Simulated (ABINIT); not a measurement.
Crystal: Cu3O2.

```
Cu O
1.0
    -2.02298    2.02298    3.67362
     2.02298   -2.02298    3.67362
     2.02298    2.02298   -3.67362
Cu O
3 2
Cartesian
  0.0000 0.0000 0.0000
  0.0000 2.0230 1.8368
  2.0230 0.0000 1.8368
  0.0000 2.0230 0.0000
  2.0230 0.0000 0.0000
```

The cell comes from a database or a generator and needn't be the stable form of this composition.

Base run:

| Property | Result |
| --- | --- |
| Program | ABINIT 10.8.3 (patched build) |
| Functional | PBEsol |
| Potentials or basis | JTH PAW PBE v2.0 |
| Cutoff | 707 eV |
| k mesh | 9 × 9 × 9 |
| Occupations | fermi-dirac, width 0.05 eV |
| Spin | no spin polarisation |

Its results: band gap on the k mesh none (metal or under the smearing width); pressure -5.9 GPa.

Question: The run is repeated on the same cell with these changes: functional from PBEsol to PBE. What comes out?

Answer: Band gap on the k mesh none (metal or under the smearing width); pressure 0.6 GPa.

PBE binds less tightly than PBEsol, so the same cell stands under more pressure.

Caveats: an odd number of electrons without spin polarisation forces a metal; a magnetic or distorted state may lie lower; the run has no spin polarisation; semilocal functionals often make such compounds metallic where correlation or magnetic order opens a gap, which also shifts bond lengths; the PAW data sets were made with another functional, which shifts forces and pressure a little (some runs).

Wall time of the runs with 5 atoms in the input: PBEsol band structure, 5.5 min on 4 MPI ranks of Arm Neoverse V1; PBE single point, 12 min on one thread of Arm Neoverse V2. This isn't a like-for-like benchmark. The hosts were shared with other jobs, which can slow a run.
